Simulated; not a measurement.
**Ge: a listed cell, distorted in several ways**

Aim: see how energy, forces, stress and gap of Ge answer to moves of single atoms, further strains and shifts, swapped elements. Nothing is relaxed unless a step says so.

Computed with an electronic-structure code (DFT PBE, scalar-relativistic, plane waves, PAW, unless a step's input says otherwise).

1 further run of the same task is left out (set aside as unsound or not needed).

### 1 Starting point

Symmetry: P6_3/mmc, No. 194, hexagonal system. Conventional cell: a = 3.998 Å, b = 3.998 Å, c = 6.599 Å, α = 90.00°, β = 90.00°, γ = 120.00°. Ge (site symmetry 3m) is surrounded by 4 Ge at 2.45 to 2.47 Å.

Structure file:

```xyz
4
Lattice="3.9976 0.0000 0.0000 -1.9988 3.4620 0.0000 0.0000 0.0000 6.5994" Properties=species:S:1:pos:R:3 pbc="T T T"
Ge    1.9988    1.1540    0.4151
Ge    0.0000    2.3080    3.7148
Ge    1.9988    1.1540    2.8846
Ge    0.0000    2.3080    6.1843
```

The structure comes from the Materials Project (structure only).

### 2 One atom moved

The change: atom 1 (Ge) moved by 0.09 Å.

Input file input.yaml:

```yaml
crystal:
  lattice:
    - [3.9975858431, 0.0, 0.0]
    - [-1.9987929216, 3.462010894, 0.0]
    - [0.0, 0.0, 6.59937795]
  atoms:
    - { symbol: Ge, position: [0.6891802545, 0.3333333333, 0.06290125] }
    - { symbol: Ge, position: [0.3333333333, 0.6666666667, 0.56290125] }
    - { symbol: Ge, position: [0.6666666667, 0.3333333333, 0.43709875] }
    - { symbol: Ge, position: [0.3333333333, 0.6666666667, 0.93709875] }
basis:
  ecutwfc: 420
kpoints:
  mp_grid: { grid: [12, 12, 6] }
hamiltonian:
  xc: pbe
scf:
  occupations: { method: gaussian, width: 0.1 }
output:
  forces: true
  stress: true
  eigenvalues: true
```

Command:

```sh
$ dft run input.yaml --threads 1 --pin off --max-ram 1331MiB --backend cpu --events-out ev --progress --plain --runs-dir out
```

Standard output:

```text
Warning: RAYON_NUM_THREADS=1 ignored (pool sized by the plan → 1); use --threads N
Engine: dft, x86_64-unknown-linux-gnu
Pseudopotentials: kind: paw
Pseudopotential: Ge, paw, valence charge 14, recommended cutoff 420 eV (normal), Ge.paw
Functional definition: PBE
  parameter kappa = 0.804
  parameter beta = 0.06672455060314922
  exchange = pbe_x(kappa = kappa, mu = beta*pi^2/3)
  correlation = pbe_c(beta = beta)
Crystal: 4 atoms, lattice volume = 91.333 Å³
Basis set: ecut = 420 eV, 1763 PW (Γ), exchange–correlation on 54×54×90 points (8 copies of the dense FFT grid, shifted against one another)
Bands: 34, of which v1, the nominal top of the filled ones, is band 28 counted from 1 (27 counted from 0)
Symmetry: 1 space group operations
Space group: P1 (ITA 1), of the structure as read, at distance tolerance 4.5e-5 Å
k-points: 436 of 864 (time reversal used)
Non-local potential: Ge, projectors of the file, l = 0: 2, l = 1: 2, l = 2: 3, l = 3: 1
PAW form: soft (Blöchl's): semilocal exchange-correlation on the pseudo side does not see the compensation charge
PAW one-centre angular grid: Ge, 590 points (default); XC on 64 Gauss nodes
Initial density: superposition of atomic densities (neutral atoms: chi_scale 0, normalization atom), corrected by the library's trained network
Initial wavefunctions: pseudopotential atomic-orbital guess
Functional: x = pbe(κ = 0.804, μ = 0.2195149727645171), c = pbe(β = 0.06672455060314922)
SCF iter   1: F=—  HF=-17179.786446 eV  |F-HF|=—  |Δ(HF+E_count)|=         —  Δρ=1.16e-3  dr2=1.49e-3  ethr=1.77e-3  ⟨swp⟩=5.6  Hψ=56617  notcnv=0
preconditioner: auto → Kerker (q_TF=auto, 2.515 Å⁻¹)  [metal: Δε(μ)=0.081 eV  Ē_g=22.573 eV  σ=0.100 eV  W_gap=0.39  n_scr=22 (ndim 8)  ℏωp=29.1 eV  f_vac=0.072  D(μ)=0.11/eV (n_scr^D=0)]
SCF iter   2: F=—  HF=-17179.784740 eV  |F-HF|=—  |Δ(HF+E_count)|=   1.71e-3  Δρ=9.87e-4  dr2=8.67e-4  ethr=2.66e-6  ⟨swp⟩=2.0  Hψ=27055  notcnv=0
SCF iter   3: F=—  HF=-17179.784568 eV  |F-HF|=—  |Δ(HF+E_count)|=   1.72e-4  Δρ=5.84e-4  dr2=4.25e-4  ethr=1.55e-6  ⟨swp⟩=2.0  Hψ=22964  notcnv=0
SCF iter   4: F=—  HF=-17179.784633 eV  |F-HF|=—  |Δ(HF+E_count)|=   6.52e-5  Δρ=2.87e-4  dr2=4.21e-5  ethr=7.59e-7  ⟨swp⟩=2.0  Hψ=26454  notcnv=0
SCF iter   5: F=—  HF=-17179.784519 eV  |F-HF|=—  |Δ(HF+E_count)|=   1.15e-4  Δρ=9.39e-5  dr2=5.07e-6  ethr=7.52e-8  ⟨swp⟩=2.0  Hψ=26225  notcnv=0
SCF iter   6: F=—  HF=-17179.784521 eV  |F-HF|=—  |Δ(HF+E_count)|=   1.79e-6  Δρ=2.19e-5  dr2=2.90e-7  ethr=9.06e-9  ⟨swp⟩=2.0  Hψ=26462  notcnv=0
SCF iter   7: F=—  HF=-17179.784521 eV  |F-HF|=—  |Δ(HF+E_count)|=   1.46e-7  Δρ=1.29e-5  dr2=1.10e-7  ethr=1.79e-10  ⟨swp⟩=7.0  Hψ=56716  notcnv=0
SCF iter   8: F=-17179.784521 eV  HF=-17179.784521 eV  |F-HF|=3.71e-8  |Δ(HF+E_count)|=   1.54e-8  Δρ=7.18e-6  dr2=3.75e-8  ethr=1.79e-10  ⟨swp⟩=4.2  Hψ=45411  notcnv=0
SCF 1 converged in 8 iterations: F = -17179.784521 eV  dr2 = 3.75e-8
SCF converged after 8 iterations
Free energy (F): -17179.784521 eV
Harris-Foulkes:  -17179.784521 eV  (|F-HF|=3.71e-8)
Internal energy: -17179.783986 eV  (E = F + TS)
E sigma→0 (E₀):  -17179.784254 eV
Entropy (-TS):   -0.000534 eV (-0.134 meV/atom)
Fermi energy:    8.603350 eV
--- Per-component energies (eV) ---
  E_band       = -602.605950
  E_kinetic    = 446.001829
  E_local      = -9922.570835  (includes V_loc(G=0)·N_el)
  E_nonlocal   = 1674.278545
  E_hartree    = 4355.085458
  E_xc         = -302.338769
  E_vxc        = -258.528643  (∫ρ·V_xc dr)
  E_paw        = -8079.617414  (= ΣΔE_a)
  E_vpaw       = -1251.979839  (= ΣTr[D̂ρ^β])
  E_aug_tail   = 0.001400  (compensation charges beyond the density's cutoff)
  E_ewald      = -5350.624200
  E_smearing   = -0.000534  (= −TS)
  E_closure    = -0.000000  (closes the sum)
  Σ components = -17179.784521   (vs F -17179.784521, Δ=0.00e0)
--- Forces (eV/Å), atoms counted from 1 ---
  atom   1  Ge    -0.98855246    -0.09137391     0.07586531
  atom   2  Ge    -0.03063316    -0.00105811     0.00713236
  atom   3  Ge     0.06083851     0.00233644    -0.01567467
  atom   4  Ge     0.95834697     0.09009599    -0.06732307
  max |Σ_I F_I| component: 4.15e-7 eV/Å
--- Stress (GPa, compression-positive) ---
        3.186319       1.231281      -0.924096
        1.231281       3.058920      -0.107621
       -0.924096      -0.107621       2.888560
  P = ⅓ Tr σ = 3.0446 GPa (30.446 kbar)
--- Band table (eV; the first three rows and the last of 436) ---
  k-point 0: bands = ["-16.3866", "-16.3630", "-16.3385", "-16.3297", "-16.3227", "-16.3191", "-16.3075", "-16.3049", "-16.2555", "-16.2533", "-16.1327", "-16.1284", "-16.1143", "-16.1041", "-16.1002", "-16.0901", "-16.0796", "-16.0767", "-16.0518", "-16.0422", "-4.2632", "-2.2277", "0.9097", "6.8842", "7.1688", "8.3082", "8.4293", "8.5056", "8.5273", "8.8316", "10.6041", "10.9197", "11.2674", "12.8709"]
  k-point 1: bands = ["-16.3853", "-16.3612", "-16.3417", "-16.3314", "-16.3246", "-16.3197", "-16.3025", "-16.3004", "-16.2588", "-16.2569", "-16.1302", "-16.1258", "-16.1141", "-16.1046", "-16.1019", "-16.0935", "-16.0779", "-16.0731", "-16.0533", "-16.0439", "-4.1798", "-2.4913", "1.3421", "6.8078", "6.9679", "7.2423", "8.3192", "8.5208", "8.6356", "9.6834", "10.7819", "11.0890", "11.3648", "12.6886"]
  k-point 2: bands = ["-16.3823", "-16.3563", "-16.3476", "-16.3381", "-16.3252", "-16.3196", "-16.2926", "-16.2906", "-16.2674", "-16.2661", "-16.1243", "-16.1196", "-16.1135", "-16.1071", "-16.1053", "-16.0997", "-16.0738", "-16.0660", "-16.0571", "-16.0488", "-3.9328", "-3.0201", "2.3724", "5.2154", "7.1626", "7.4431", "7.9533", "8.2472", "8.7867", "9.6776", "11.1824", "11.5005", "12.2595", "12.4681"]
  k-point 435: bands = ["-16.3870", "-16.3635", "-16.3584", "-16.3565", "-16.3096", "-16.2862", "-16.2747", "-16.2660", "-16.2462", "-16.2283", "-16.1487", "-16.1452", "-16.1362", "-16.1291", "-16.1280", "-16.1193", "-16.0571", "-16.0543", "-16.0425", "-16.0420", "-1.8127", "-1.6413", "0.6313", "0.9534", "5.8828", "5.9199", "6.0594", "6.1122", "8.9843", "9.1370", "10.5159", "10.7131", "14.6018", "14.6621"]
```

Wall time 50 s (1 thread of an x86-64 CPU, shared host); peak memory 1.2 GiB.

Sizes of the forces (eV/Å): Ge1 1.00, Ge2 0.03, Ge3 0.06, Ge4 0.96.

### 3 A change within a subgroup

What differs from the listed cell: strain xx, yy, zz, yz, xz, xy = -0.4, -0.4, +2.6, +0.0, +0.0, +0.0 %; atoms moved by 0.25 Å root mean square, at most 0.41 Å.

Input file input.yaml:

```yaml
crystal:
  lattice:
    - [3.9829147031, 0.0, 0.0]
    - [-1.9914573516, 3.449305314, 0.0]
    - [0.0, 0.0, 6.7731395714]
  atoms:
    - { symbol: Ge, position: [0.6666666667, 0.3333333333, 0.0789898317] }
    - { symbol: Ge, position: [0.3333333333, 0.6666666667, 0.5713072829] }
    - { symbol: Ge, position: [0.6666666667, 0.3333333333, 0.3743005013] }
    - { symbol: Ge, position: [0.3333333333, 0.6666666667, 0.9754023842] }
basis:
  ecutwfc: 420
kpoints:
  mp_grid: { grid: [12, 12, 6] }
hamiltonian:
  xc: pbe
scf:
  occupations: { method: gaussian, width: 0.1 }
output:
  forces: true
  stress: true
  eigenvalues: true
```

Command:

```sh
$ dft run input.yaml --threads 1 --pin off --max-ram 1331MiB --backend cpu --events-out ev --progress --plain --runs-dir out
```

Standard output, shortened:

```text
Warning: RAYON_NUM_THREADS=1 ignored (pool sized by the plan → 1); use --threads N
[...]
[... 3 set-up lines as earlier in the session ...]
[...]
Crystal: 4 atoms, lattice volume = 93.051 Å³
Basis set: ecut = 420 eV, 1823 PW (Γ), exchange–correlation on 54×54×96 points (8 copies of the dense FFT grid, shifted against one another)
Bands: 34, of which v1, the nominal top of the filled ones, is band 28 counted from 1 (27 counted from 0)
Symmetry: 6 space group operations
Space group: P3m1 (ITA 156), of the structure as read, at distance tolerance 4.5e-5 Å
k-points: 100 of 864 (time reversal used)
[...]
SCF iter   1: F=—  HF=-17177.517459 eV  |F-HF|=—  |Δ(HF+E_count)|=         —  Δρ=1.63e-3  dr2=4.78e-3  ethr=1.77e-3  ⟨swp⟩=5.8  Hψ=12474  notcnv=0
[...]
SCF iter   6: F=-17177.517768 eV  HF=-17177.517768 eV  |F-HF|=2.82e-8  |Δ(HF+E_count)|=   1.86e-7  Δρ=7.07e-6  dr2=6.53e-8  ethr=1.79e-10  ⟨swp⟩=7.8  Hψ=14953  notcnv=0
[...]
SCF converged after 6 iterations
Free energy (F): -17177.517768 eV
[...]
E sigma→0 (E₀):  -17177.514029 eV
Entropy (-TS):   -0.007477 eV (-1.869 meV/atom)
Fermi energy:    8.251093 eV
[...]
--- Forces (eV/Å), atoms counted from 1 ---
  atom   1  Ge    -0.00000000     0.00000000    -7.28731799
  atom   2  Ge    -0.00000000    -0.00000000    -1.02290077
  atom   3  Ge     0.00000000     0.00000000    10.41328003
  atom   4  Ge     0.00000000     0.00000000    -2.10310418
[...]
--- Stress (GPa, compression-positive) ---
        1.852242       0.000000       0.000000
        0.000000       1.852242      -0.000000
       -0.000000      -0.000000      24.763315
  P = ⅓ Tr σ = 9.4893 GPa (94.893 kbar)
--- Band table (eV; the first three rows and the last of 100) ---
[...]
```

It took 9.9 s on 1 thread of an x86-64 CPU, shared host; peak memory 0.56 GiB.

### 4 A distortion of lower symmetry

What differs from the listed cell: strain xx, yy, zz, yz, xz, xy = -3.8, -0.9, -7.2, +3.5, -6.0, +2.6 %; atoms moved by 0.06 Å root mean square, at most 0.07 Å.

Input file input.yaml:

```yaml
crystal:
  lattice:
    - [3.8449580156, 0.10221827, -0.2398551506]
    - [-1.8339553893, 3.3809553647, 0.2398516327]
    - [-0.395962677, 0.2286024522, 6.1213190113]
  atoms:
    - { symbol: Ge, position: [0.6718063369, 0.3462266321, 0.0648933064] }
    - { symbol: Ge, position: [0.3155778867, 0.6663891444, 0.5639394683] }
    - { symbol: Ge, position: [0.6663891444, 0.3155778867, 0.4360605317] }
    - { symbol: Ge, position: [0.3462266321, 0.6718063369, 0.9351066936] }
basis:
  ecutwfc: 420
kpoints:
  mp_grid: { grid: [10, 10, 6] }
hamiltonian:
  xc: pbe
scf:
  occupations: { method: gaussian, width: 0.1 }
output:
  forces: true
  stress: true
  eigenvalues: true
  write_density: true
  write_potential: true
  elf: true
  volumetric_format: npy
```

Command:

```sh
$ dft run input.yaml --threads 1 --pin off --max-ram 1331MiB --backend cpu --events-out ev --progress --plain --runs-dir out
```

Standard output:

```text
Warning: crystal.lattice misses the space group found at crystal.symmetry.tolerance 1.0e-5 in a digit that the deck types, which is why this is a warning: making the lattice exact moves one of its numbers by a whole unit of that number's last typed decimal, or more. The operation that it misses by the most changes a squared length by the fraction 8.75e-6. The run uses the lattice that is a stretch of the typed one, with no rotation, onto the one that keeps every operation to a double's rounding (on a very oblique basis the stretch itself rounds by more); the deck's lattice vector that moved farthest moved by 7.57e-6 Å. To run the lattice as typed, set crystal.symmetry.tolerance under 8.75e-6, the least fraction by which an operation that the lattice misses changes a squared length (the same key also sets how far an atom may lie from its image, so lowering it can lose operations that the atoms keep only within it), or set crystal.symmetry.detect: false (a key that needs symmetry detection or time reversal refuses this as the deck is read). crystal.lattice made exact, in Å and degrees: [[3.844964496228843, 0.10222164434594322, -0.23985316320271594], [-1.8339550712621486, 3.3809480651517148, 0.23985362008979377], [-0.3959600984873869, 0.22860691830377633, 6.121319011303134]]. Pasted over the deck's crystal.lattice, beside positions in fractional coordinates, it runs the same cell (given as lengths and angles, that cell in the form's own orientation, a rigid turn of the misfit's size from the one run here, for which a checkpoint.post_process_only pass over this run's state can be refused: where this run relaxes nothing, give such a pass this deck's own crystal.lattice, as typed; behind a relaxation, as crystal.lattice, the state's own cell, identity.cell in its checkpoint.json), and a matrix so pasted ends this notice, except on a very skew basis of the lattice, where the rounding of the pasted numbers themselves can read as a misfit: the cell is then moved again, and that move is told again. The lattice as run is in this notice's lattice.as_run_ang field (Run.prep()["deck_notices"] in Python, the deck_notice line of an events file, deck_notices of dft run --dry-run=json, or deck_notices in record.json in the deck's checkpoint.write directory).
Warning: RAYON_NUM_THREADS=1 ignored (pool sized by the plan → 1); use --threads N
[... 8 set-up lines as earlier in the session ...]
Crystal: 4 atoms, lattice volume = 80.281 Å³
Basis set: ecut = 420 eV, 1589 PW (Γ), exchange–correlation on 54×54×90 points (8 copies of the dense FFT grid, shifted against one another)
Bands: 34, of which v1, the nominal top of the filled ones, is band 28 counted from 1 (27 counted from 0)
Symmetry: 2 space group operations
Space group: C2 (ITA 5), of the structure as read, at distance tolerance 4.3e-5 Å
k-points: 172 of 600 (time reversal used)
[... 6 set-up lines as earlier in the session ...]
SCF iter   1: F=—  HF=-17178.420064 eV  |F-HF|=—  |Δ(HF+E_count)|=         —  Δρ=1.08e-3  dr2=1.14e-3  ethr=1.77e-3  ⟨swp⟩=5.5  Hψ=22289  notcnv=0  defer=1
preconditioner: auto → LDOS  [metal: Δε(μ)=0.017 eV  Ē_g=23.083 eV  σ=0.100 eV  W_gap=0.10  n_scr=22 (ndim 8)  ℏωp=31.0 eV  f_vac=0.044  D(μ)=0.50/eV (n_scr^D=2)  β→1.0]
SCF iter   2: F=—  HF=-17178.418796 eV  |F-HF|=—  |Δ(HF+E_count)|=   1.27e-3  Δρ=1.33e-3  dr2=8.06e-4  ethr=2.04e-6  ⟨swp⟩=2.0  Hψ=12049  notcnv=0  defer=1
SCF iter   3: F=—  HF=-17178.417901 eV  |F-HF|=—  |Δ(HF+E_count)|=   8.95e-4  Δρ=8.07e-5  dr2=5.73e-6  ethr=1.44e-6  ⟨swp⟩=2.0  Hψ=10426  notcnv=0  defer=1
SCF iter   4: F=—  HF=-17178.417893 eV  |F-HF|=—  |Δ(HF+E_count)|=   7.25e-6  Δρ=3.91e-5  dr2=1.79e-6  ethr=1.02e-8  ⟨swp⟩=2.0  Hψ=10430  notcnv=0  defer=1
SCF iter   5: F=—  HF=-17178.417893 eV  |F-HF|=—  |Δ(HF+E_count)|=   3.28e-7  Δρ=1.74e-5  dr2=2.42e-7  ethr=3.19e-9  ⟨swp⟩=2.0  Hψ=10427  notcnv=0  defer=1
SCF iter   6: F=-17178.417893 eV  HF=-17178.417893 eV  |F-HF|=1.24e-8  |Δ(HF+E_count)|=   1.32e-7  Δρ=4.37e-6  dr2=1.01e-8  ethr=1.79e-10  ⟨swp⟩=11.2  Hψ=43619  notcnv=0
SCF 1 converged in 6 iterations: F = -17178.417893 eV  dr2 = 1.01e-8
SCF converged after 6 iterations
Free energy (F): -17178.417893 eV
Harris-Foulkes:  -17178.417893 eV  (|F-HF|=1.24e-8)
Internal energy: -17178.415399 eV  (E = F + TS)
E sigma→0 (E₀):  -17178.416646 eV
Entropy (-TS):   -0.002494 eV (-0.624 meV/atom)
Fermi energy:    10.196615 eV
--- Per-component energies (eV) ---
  E_band       = -518.239689
  E_kinetic    = 454.517142
  E_local      = -9575.413977  (includes V_loc(G=0)·N_el)
  E_nonlocal   = 1677.573116
  E_hartree    = 4221.316596
  E_xc         = -306.449937
  E_vxc        = -264.018415  (∫ρ·V_xc dr)
  E_paw        = -8080.445064  (= ΣΔE_a)
  E_vpaw       = -1253.520582  (= ΣTr[D̂ρ^β])
  E_aug_tail   = 0.001148  (compensation charges beyond the density's cutoff)
  E_ewald      = -5569.514422
  E_smearing   = -0.002494  (= −TS)
  E_closure    = -0.000000  (closes the sum)
  Σ components = -17178.417893   (vs F -17178.417893, Δ=0.00e0)
--- Forces (eV/Å), atoms counted from 1 ---
  atom   1  Ge     3.01796342    -1.71255740    -0.88205940
  atom   2  Ge     1.22598195    -0.73768652    -1.12414397
  atom   3  Ge    -1.25184623     0.69288828     1.12414396
  atom   4  Ge    -2.99209968     1.75735470     0.88205940
  max |Σ_I F_I| component: 9.31e-7 eV/Å
--- Stress (GPa, compression-positive) ---
       15.845092      -4.064006       9.073590
       -4.064006      11.152387      -5.238643
        9.073590      -5.238643      27.335206
  P = ⅓ Tr σ = 18.1109 GPa (181.109 kbar)
--- Band table (eV; the first three rows and the last of 172) ---
  k-point 0: bands = ["-14.9696", "-14.8640", "-14.8418", "-14.8269", "-14.7883", "-14.7844", "-14.7659", "-14.7193", "-14.7020", "-14.6660", "-14.5693", "-14.5442", "-14.5209", "-14.5057", "-14.4681", "-14.4363", "-14.4289", "-14.4283", "-14.4103", "-14.3504", "-3.5665", "-0.6954", "1.8041", "7.9348", "8.4338", "9.9982", "10.0062", "10.5277", "11.0488", "11.1040", "11.7789", "12.5797", "13.9028", "15.0446"]
  k-point 1: bands = ["-14.9689", "-14.8693", "-14.8344", "-14.8242", "-14.7870", "-14.7848", "-14.7623", "-14.7288", "-14.6981", "-14.6759", "-14.5607", "-14.5437", "-14.5179", "-14.5066", "-14.4679", "-14.4390", "-14.4379", "-14.4285", "-14.4036", "-14.3511", "-3.4611", "-1.1551", "2.4632", "7.9923", "8.4753", "8.9414", "10.0727", "10.2842", "10.6874", "11.7065", "12.0288", "12.6926", "14.1960", "14.8298"]
  k-point 2: bands = ["-14.9676", "-14.8757", "-14.8243", "-14.8172", "-14.7887", "-14.7836", "-14.7495", "-14.7422", "-14.6992", "-14.6952", "-14.5438", "-14.5404", "-14.5144", "-14.5087", "-14.4672", "-14.4534", "-14.4412", "-14.4299", "-14.3961", "-14.3525", "-3.1469", "-1.9362", "3.8337", "7.2369", "8.1301", "8.5813", "9.8435", "9.9811", "10.6404", "11.7720", "12.4919", "12.8805", "14.3109", "14.6037"]
  k-point 171: bands = ["-14.9813", "-14.8544", "-14.8407", "-14.8192", "-14.8010", "-14.7696", "-14.7229", "-14.6882", "-14.6767", "-14.6389", "-14.5973", "-14.5727", "-14.5515", "-14.4863", "-14.4859", "-14.4608", "-14.4586", "-14.4214", "-14.4044", "-14.3275", "-1.1023", "0.2253", "1.4801", "2.4785", "6.7761", "6.9235", "7.2710", "8.1861", "10.2020", "10.9984", "11.9772", "13.6952", "16.5197", "16.7046"]
```

It took 22 s on 1 thread of an x86-64 CPU, shared host; peak memory 0.65 GiB.

The maps below are laid out on this run's own conventional cell (a, b, c = 6.575, 4.022, 6.138 Å).

Density in a lattice plane of the grid's cell (edges 6.57 and 6.14 Å, at 0.009 of the third edge), which holds Ge.

Values in e/Å³, 12 rows by 12 columns:
```
 0.03  0.07  0.27  3.22 37.97  3.13  0.52  0.46  0.49  0.26  0.11  0.05
 0.02  0.05  0.21  0.88  2.13  0.66  0.23  0.14  0.12  0.08  0.05  0.03
 0.02  0.04  0.15  0.43  0.61  0.41  0.15  0.07  0.03  0.05  0.04  0.03
 0.02  0.04  0.17  0.70  2.01  0.75  0.22  0.11  0.12  0.11  0.08  0.04
 0.03  0.07  0.29  4.57 35.36  2.10  0.36  0.31  0.49  0.42  0.20  0.07
 0.04  0.08  0.32  2.67  8.34  0.90  0.44  0.90  8.34  2.67  0.32  0.08
 0.03  0.07  0.20  0.42  0.49  0.31  0.36  2.10 35.36  4.57  0.29  0.07
 0.02  0.04  0.08  0.11  0.12  0.11  0.22  0.75  2.01  0.70  0.17  0.04
 0.02  0.03  0.04  0.05  0.03  0.07  0.15  0.41  0.61  0.43  0.15  0.04
 0.02  0.03  0.05  0.08  0.12  0.14  0.23  0.66  2.13  0.88  0.21  0.05
 0.03  0.05  0.11  0.26  0.49  0.46  0.52  3.13 37.97  3.22  0.27  0.07
 0.04  0.07  0.22  1.02  8.49  2.15  0.75  2.15  8.49  1.02  0.22  0.07
```
Columns run along the first of these edges and rows up along the second, over one cell in 12 and 12 even steps from the bottom left corner. Atoms in the plane (fractional): Ge at (0.66, 0.06), Ge at (0.32, 0.56), Ge at (0.68, 0.44), Ge at (0.34, 0.94).

ELF in the same plane.

Values, 12 rows by 12 columns:
```
0.03 0.17 0.43 0.20 0.03 0.19 0.63 0.45 0.37 0.44 0.31 0.07
0.02 0.14 0.43 0.38 0.28 0.41 0.42 0.27 0.24 0.18 0.08 0.03
0.01 0.08 0.44 0.71 0.73 0.67 0.32 0.08 0.04 0.04 0.04 0.02
0.02 0.08 0.37 0.42 0.29 0.38 0.46 0.30 0.25 0.27 0.21 0.08
0.03 0.14 0.35 0.16 0.01 0.22 0.62 0.54 0.38 0.40 0.46 0.19
0.04 0.21 0.41 0.21 0.06 0.38 0.77 0.38 0.06 0.21 0.41 0.21
0.03 0.19 0.46 0.40 0.38 0.54 0.62 0.22 0.01 0.16 0.35 0.14
0.02 0.08 0.21 0.27 0.25 0.30 0.46 0.38 0.29 0.42 0.37 0.08
0.01 0.02 0.04 0.04 0.04 0.08 0.32 0.67 0.73 0.71 0.44 0.08
0.02 0.03 0.08 0.18 0.24 0.27 0.42 0.41 0.28 0.38 0.43 0.14
0.03 0.07 0.31 0.44 0.37 0.45 0.63 0.19 0.03 0.20 0.43 0.17
0.03 0.14 0.46 0.33 0.06 0.27 0.71 0.27 0.06 0.33 0.46 0.14
```
Columns run along the first of these edges and rows up along the second, over one cell in 12 and 12 even steps from the bottom left corner. Atoms in the plane (fractional): Ge at (0.66, 0.06), Ge at (0.32, 0.56), Ge at (0.68, 0.44), Ge at (0.34, 0.94).

Both are smooth fields of the valence electrons: close to the nuclei they are not physical.

The highest ELF values outside the cores: 0.77 on the Ge–Ge line, 1.3 Å from Ge.

[end of part 1 of 2]
